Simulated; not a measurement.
# C₆H₁₀O₂Sn: a spread of methods and bases, part 2 of 2

Gaussian basis; the settings change from run to run.

## 9. SVWN5/def2-TZVPP

Options: atoms shaken by 0.03 Å, a point charge of -1.00 e beside it, high accuracy.

The input, in.yaml:

```yaml
crystal:
  periodic: [false, false, false]
  atoms:
    - {symbol: C, position_ang: [2.342274, -1.392163, -0.450601]}
    - {symbol: C, position_ang: [1.313441, -0.394170, 0.018295]}
    - {symbol: C, position_ang: [0.362007, 0.044203, -0.956149]}
    - {symbol: C, position_ang: [-0.614034, 0.998862, -0.746839]}
    - {symbol: C, position_ang: [-1.507339, 1.424655, -1.840994]}
    - {symbol: O, position_ang: [-0.857778, 1.665346, 0.318303]}
    - {symbol: Sn, position_ang: [0.000760, 1.200762, 2.317805]}
    - {symbol: C, position_ang: [-1.306072, -0.509765, 2.541841]}
    - {symbol: O, position_ang: [1.474694, 0.027201, 1.185006]}
    - {symbol: H, position_ang: [2.366603, -2.318132, 0.170453]}
    - {symbol: H, position_ang: [3.335646, -0.979239, -0.312478]}
    - {symbol: H, position_ang: [2.228171, -1.656155, -1.517806]}
    - {symbol: H, position_ang: [0.394251, -0.424830, -1.948135]}
    - {symbol: H, position_ang: [-1.308852, 2.500081, -2.092221]}
    - {symbol: H, position_ang: [-1.265910, 0.901720, -2.748648]}
    - {symbol: H, position_ang: [-2.517261, 1.311338, -1.539443]}
    - {symbol: H, position_ang: [-0.930967, -1.215369, 3.306291]}
    - {symbol: H, position_ang: [-1.416445, -1.062223, 1.534309]}
    - {symbol: H, position_ang: [-2.257387, -0.175416, 2.838067]}
basis:
  gaussian: {orbitals: def2-TZVPP, point_charges: [{charge: -1.00, position_ang: [6.666, -0.128, -0.968]}]}
hamiltonian: {xc: {name: SVWN5}}
accuracy: high
```

Started as:

```bash
dft run in.yaml --threads 4 --pin off --events-out ev --progress --plain --max-ram 46080MiB --backend cuda --devices 0, --max-vram 37GiB
```

Standard output:

```text
Functional definition: SVWN5
  name "SVWN5"
  cite "Dirac, Proc. Camb. Phil. Soc. 26, 376 (1930) doi:10.1017/S0305004100016108"
  cite "Slater, Phys. Rev. 81, 385 (1951) doi:10.1103/PhysRev.81.385"
  cite "Vosko, Wilk & Nusair, Can. J. Phys. 58, 1200 (1980) doi:10.1139/p80-159"
  exchange = slater_x
  correlation = vwn5_c
8158 factors; integrals over basis functions are off by at most 1.6e-7 eV
mean field evaluation 1: about -16186.9772 eV, gradient 1.2e2 eV
mean field evaluation 2: about -16077.4507 eV, gradient 2.2e2 eV
mean field evaluation 4: about -16216.5777 eV, gradient 3.3e1 eV
mean field evaluation 8: about -16219.3035 eV, gradient 4.3e0 eV
mean field evaluation 16: about -16219.3341 eV, gradient 8.2e-3 eV
mean field evaluation 32: about -16219.3341 eV, gradient 5.0e-8 eV
mean field -16219.33411026 eV, -596.0495346927 hartree, gradient 5.0e-8 eV, S^2 0.000000; 0 other end points of the search recorded, 0 dependent functions left out
reference -16219.33411546 eV, -596.0495348837 hartree; 42, 42 occupied and 396, 396 virtual orbitals, 8158 factors
Total energy: -16219.33411546 eV, -596.0495348837 hartree
```

It took 9 s on 1 × H100 (card shared with other runs) with 4 threads of AMD EPYC 7R13, shared host; peak host memory 1.9 GiB.

## 10. B3LYP5/def2-TZVPP

The input, in.yaml:

```yaml
crystal:
  periodic: [false, false, false]
  atoms:
    - {symbol: C, position_ang: [2.356185, -1.395036, -0.451741]}
    - {symbol: C, position_ang: [1.333393, -0.390235, -0.017692]}
    - {symbol: C, position_ang: [0.368053, 0.034168, -0.936310]}
    - {symbol: C, position_ang: [-0.592774, 1.028224, -0.725290]}
    - {symbol: C, position_ang: [-1.481479, 1.431607, -1.861783]}
    - {symbol: O, position_ang: [-0.788546, 1.659536, 0.356073]}
    - {symbol: Sn, position_ang: [0.048721, 1.217394, 2.304948]}
    - {symbol: C, position_ang: [-1.292366, -0.505656, 2.502856]}
    - {symbol: O, position_ang: [1.451907, 0.009960, 1.178984]}
    - {symbol: H, position_ang: [2.312565, -2.258333, 0.216419]}
    - {symbol: H, position_ang: [3.351284, -0.956498, -0.343711]}
    - {symbol: H, position_ang: [2.213358, -1.720984, -1.480697]}
    - {symbol: H, position_ang: [0.405828, -0.406440, -1.922383]}
    - {symbol: H, position_ang: [-1.333691, 2.494863, -2.066421]}
    - {symbol: H, position_ang: [-1.290364, 0.858196, -2.767360]}
    - {symbol: H, position_ang: [-2.523971, 1.305529, -1.560272]}
    - {symbol: H, position_ang: [-0.928450, -1.178567, 3.284441]}
    - {symbol: H, position_ang: [-1.355771, -1.059831, 1.563542]}
    - {symbol: H, position_ang: [-2.295583, -0.172200, 2.782996]}
basis:
  gaussian: {orbitals: def2-TZVPP}
hamiltonian: {xc: {name: B3LYP5}}
```

Launched as before.

Standard output (excerpt; [...] marks lines left out):

```text
Functional definition: B3LYP5
  name "B3LYP5"
  cite "Stephens, Devlin, Chabalowski & Frisch, J. Phys. Chem. 98, 11623 (1994) doi:10.1021/j100096a001"
  cite "Becke, Phys. Rev. A 38, 3098 (1988) doi:10.1103/PhysRevA.38.3098"
  cite "Lee, Yang & Parr, Phys. Rev. B 37, 785 (1988) doi:10.1103/PhysRevB.37.785"
  cite "Vosko, Wilk & Nusair, Can. J. Phys. 58, 1200 (1980) doi:10.1139/p80-159"
[...]
2404 factors; their error is unknown
[...]
mean field -16310.13400936 eV, -599.3863694379 hartree, gradient 2.4e-5 eV, S^2 0.000000; 0 other end points of the search recorded, 0 dependent functions left out
reference -16310.13437448 eV, -599.3863828561 hartree; 42, 42 occupied and 396, 396 virtual orbitals, 2404 factors
Total energy: -16310.13437448 eV, -599.3863828561 hartree
```

It took 1.9 s on 1 × H100 (card shared with other runs) with 4 threads of AMD EPYC 7R13, shared host; peak host memory 0.96 GiB.

## 11. All runs side by side

```
              level  charge  multiplicity               geometry  functions  energy (eV)   time
   PBEsol/def2-SVPD      -1             2                relaxed        278   -16244.854   12 s
        BLYP/STO-3G       0             1                relaxed         77  -172661.972  3.2 s
     CCSD/def2-TZVP       0             1                relaxed        358   -16269.139  4.2 s
  r2SCANh/def2-SVPD       0             1  relaxed, point charge        278   -16300.624  3.1 s
   RPBE/def2-mTZVPP       0             1                relaxed        248   -16320.071  1.9 s
B3LYP5/ANO-RCC-VTZP       0             1                 shaken        448  -178541.075  8.5 s
       HSE06/STO-3G       0             1                 shaken         77  -172653.183  2.2 s
   SVWN5/def2-TZVPP       0             1   shaken, point charge        438   -16219.334    9 s
  B3LYP5/def2-TZVPP       0             1                relaxed        438   -16310.134  1.9 s
```

## 12. Results

The summary covers parts 1 to 2.

```
                                         quantity                    value
                                             runs                        9
                                         quickest  RPBE/def2-mTZVPP, 1.9 s
                                          slowest   PBEsol/def2-SVPD, 12 s
spread of total energies, same state and geometry              156392.8 eV
```

In words: PBEsol/def2-SVPD took 6 times as long as RPBE/def2-mTZVPP. The jobs differ in tasks and options as well as level. The totals spread over 156393 eV; they can't be compared across methods or bases. At the PBE0-D4/def2-TZVP geometry and in the same state, the sound runs without point charges leave forces up to 1.06 eV/Å (RPBE/def2-mTZVPP), against 31.4 eV/Å where the atoms were moved.
